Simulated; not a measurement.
**H₂Br (doublet): one geometry, many settings at distance H1–H2 along a hydrogen transfer = 1.016 Å**

What do other methods and options give for H₂Br (doublet) at this geometry, and how long do they take?

Computed with an electronic-structure code, Gaussian basis. Level: the settings change from run to run.

4 further runs of the same task are left out: 1 for a mislabelled method, 2 that didn't finish, 1 set aside as unsound or not needed.

## Step 1: The geometry

The geometry derives from fragments relaxed apart (PBE0/def2-TZVP) and kept rigid, so it is no stationary point. A hydrogen atom is moved between rigid fragments. No spin-orbit coupling is included. The filled d shell of Br may be among the frozen orbitals whatever the setting's name suggests; the logs give the count.

3 atoms, charge 0, spin multiplicity 2.

Atoms are counted from 1 here; the program's logs count them from 0.

Bond lengths: H2–Br3 1.575 Å.

Geometry (Å):

```xyz
3

H     0.0000    0.0000   -1.2023
H     0.0000    0.0000   -0.1863
Br    0.0000    0.0000    1.3887
```

## Step 2: CCSD on UHF/STO-3G

File in.yaml:

```yaml
crystal:
  periodic: [false, false, false]
  atoms:
    - {symbol: H, position_ang: [0.000000, 0.000000, -1.202333]}
    - {symbol: H, position_ang: [0.000000, 0.000000, -0.186333]}
    - {symbol: Br, position_ang: [0.000000, 0.000000, 1.388667]}
basis:
  gaussian: {orbitals: STO-3G}
magnetization: {spin_polarized: true, initial_magnetization: 1}
correlation: {method: ccsd, electrons: outside_noble_gas}
```

Command:

```bash
dft run in.yaml --threads 1 --pin off --events-out ev --progress --plain --max-ram 2393MiB
```

Output:

```text
Functional definition: HF
  name "HF"
  cite "Fock, Z. Phys. 61, 126 (1930) doi:10.1007/BF01340294"
  parent pbe
  exchange = exact_x
  correlation = 0
197 factors; integrals over basis functions are off by at most 3.1e-5 eV
mean field evaluation 1: about -69270.9705 eV, gradient 7.5e0 eV
mean field evaluation 2: about -69270.9772 eV, gradient 7.5e0 eV
mean field evaluation 4: about -69271.8041 eV, gradient 1.2e0 eV
mean field evaluation 8: about -69271.8276 eV, gradient 2.2e-4 eV
mean field evaluation 16: about -69271.8276 eV, gradient 1.9e-6 eV
mean field evaluation 32: about -69269.9979 eV, gradient 4.1e-4 eV
mean field -69271.82760931 eV, -2545.6927105111 hartree, gradient 1.9e-6 eV, S^2 0.795281; 1 other end points of the search recorded, 0 dependent functions left out
determinant -69271.82760931 eV, -2545.6927105111 hartree, with singles and doubles -69272.49703102 eV, -2545.7173113050 hartree
determinant -69269.99790535 eV, -2545.6254701308 hartree, with singles and doubles -69270.72756505 eV, -2545.6522846300 hartree
14 core orbitals not correlated: weight in the atoms' cores, before any rotation towards them, 1.000 or more for the frozen orbitals, at most 0.000 for the correlated occupied ones
reference -69271.82760931 eV, -2545.6927105111 hartree; 5, 4 occupied and 1, 2 virtual orbitals, 197 factors
second order -0.34970972 eV of doubles, -0.00000000 eV of singles
cycle   1  -0.66955533 eV  change   -1.3e-4 eV  update   1.0e-4
cycle   2  -0.66966687 eV  change   -1.1e-4 eV  update   4.7e-5
cycle   3  -0.66970536 eV  change   -3.8e-5 eV  update   1.7e-5
cycle   4  -0.66971673 eV  change   -1.1e-5 eV  update   6.4e-6
cycle   5  -0.66971574 eV  change    9.9e-7 eV  update   1.5e-6
Total energy: -69272.49732506 eV, -2545.7173221108 hartree
```

Run time: 0.27 s. Hardware: 1 thread of Arm Neoverse N1, shared host.

From the report: ⟨S²⟩ of the determinant 0.795 (pure doublet: 0.75); correlation -0.6697 eV; T1 0.012; largest double amplitude 0.12.

## Step 3: CISDT/STO-3G

File in.yaml:

```yaml
crystal:
  periodic: [false, false, false]
  atoms:
    - {symbol: H, position_ang: [0.000000, 0.000000, -1.202333]}
    - {symbol: H, position_ang: [0.000000, 0.000000, -0.186333]}
    - {symbol: Br, position_ang: [0.000000, 0.000000, 1.388667]}
basis:
  gaussian: {orbitals: STO-3G, point_charges: [{charge: 1.00, position_ang: [4.630, 0.078, 0.293]}]}
magnetization: {spin_polarized: false, initial_magnetization: 1}
hamiltonian: {pseudopotentials: {relativity: scalar}}
correlation: {active_space: {ras: {orbitals: [9, 1, 1], electrons: 19, max_holes: 3, max_particles: 3}, fixed_orbitals: true}}
scf: {lower_state_search: full}
output: {forces: true}
```

Same command.

Output, shortened:

```text
Functional definition: HF
  name "HF"
  cite "Fock, Z. Phys. 61, 126 (1930) doi:10.1007/BF01340294"
  parent pbe
[...]
197 factors; integrals over basis functions are off by at most 3.1e-5 eV
[...]
mean field -69935.85058717 eV, -2570.0951048563 hartree, gradient 5.3e-6 eV, S^2 0.750000; 6 other end points of the search recorded, 0 dependent functions left out
reference -69935.85058717 eV, -2570.0951048563 hartree; 19, 18 occupied and 1, 2 virtual orbitals, 197 factors
state -69936.84904361 eV, -2570.1317974538 hartree
[...]
Total energy: -69936.84904361 eV, -2570.1317974538 hartree
Relativity: scalar
Atom 0 at     0.000000     0.000000    -1.202333 Å, force    -0.015979    -0.000269     1.507827 eV/Å
Atom 1 at     0.000000     0.000000    -0.186333 Å, force    -0.066623    -0.001122    -3.018214 eV/Å
Atom 2 at     0.000000     0.000000     1.388667 Å, force     0.089143     0.001502     1.477233 eV/Å
Dipole moment:    -0.001788    -0.000030    -0.193164 e Å
```

Wall time 0.48 s (1 thread of Arm Neoverse N1, shared host).

From the report: 605 determinants.

## Step 4: CISD/cc-pVTZ

File in.yaml:

```yaml
crystal:
  periodic: [false, false, false]
  atoms:
    - {symbol: H, position_ang: [0.000000, 0.000000, -1.202333]}
    - {symbol: H, position_ang: [0.000000, 0.000000, -0.186333]}
    - {symbol: Br, position_ang: [0.000000, 0.000000, 1.388667]}
basis:
  gaussian: {orbitals: cc-pVTZ}
magnetization: {spin_polarized: false, initial_magnetization: 1}
correlation: {active_space: {ras: {orbitals: [4, 1, 52], electrons: 9, max_holes: 2, max_particles: 2}, fixed_orbitals: true}}
scf: {lower_state_search: off}
output: {forces: true}
```

The command is unchanged.

Output, shortened:

```text
Functional definition: HF
  name "HF"
  cite "Fock, Z. Phys. 61, 126 (1930) doi:10.1007/BF01340294"
  parent pbe
[...]
428 factors; integrals over basis functions are off by at most 1.3e-3 eV
[...]
mean field -70029.16703648 eV, -2573.5244211163 hartree, gradient 1.3e-6 eV, S^2 0.750000; 0 other end points of the search recorded, 0 dependent functions left out
reference -70029.16703648 eV, -2573.5244211163 hartree; 19, 18 occupied and 52, 53 virtual orbitals, 428 factors
state -70034.69959589 eV, -2573.7277389247 hartree
[...]
Total energy: -70034.69959589 eV, -2573.7277389247 hartree
Atom 0 at     0.000000     0.000000    -1.202333 Å, force    -0.000000    -0.000000     0.896407 eV/Å
Atom 1 at     0.000000     0.000000    -0.186333 Å, force    -0.000000     0.000000    -1.161802 eV/Å
Atom 2 at     0.000000     0.000000     1.388667 Å, force     0.000000     0.000000     0.265395 eV/Å
Dipole moment:    -0.000000     0.000000    -0.240257 e Å
Checks for a lower state left out: starts, cluster_reference, orbital_swaps, neighbouring_geometries, increment
```

Wall time 13 s (1 thread of Arm Neoverse N1, shared host); peak memory 0.43 GiB.

From the report: 30,130 determinants.

## Step 5: The runs in one table

Where basis and cores are those of an earlier UCCSDT(Q)/cc-pVTZ run (-70035.2565 eV), and the state is the same kind, the miss against it is given.

| level | correlated | functions | energy (eV) | from UCCSDT(Q) (meV) | time |
| --- | --- | --- | --- | --- | --- |
| CCSD on UHF/STO-3G | outside noble gas | 20 | -69272.4973 |  | 0.27 s |
| CISDT/STO-3G (beside a point charge, relativity set) | valence | 20 | -69936.8490 |  | 0.48 s |
| CISD/cc-pVTZ | outside noble gas | 71 | -70034.6996 | 556.9 | 13 s |

## Step 6: Summary of results

```
quantity                       value
    runs                           3
quickest  CCSD on UHF/STO-3G, 0.27 s
 slowest          CISD/cc-pVTZ, 13 s
```

Total energies in different bases, with other cores or another treatment of relativity can't be set against each other. CISD/cc-pVTZ took 46 times as long as CCSD on UHF/STO-3G; the jobs differ in more than the method.
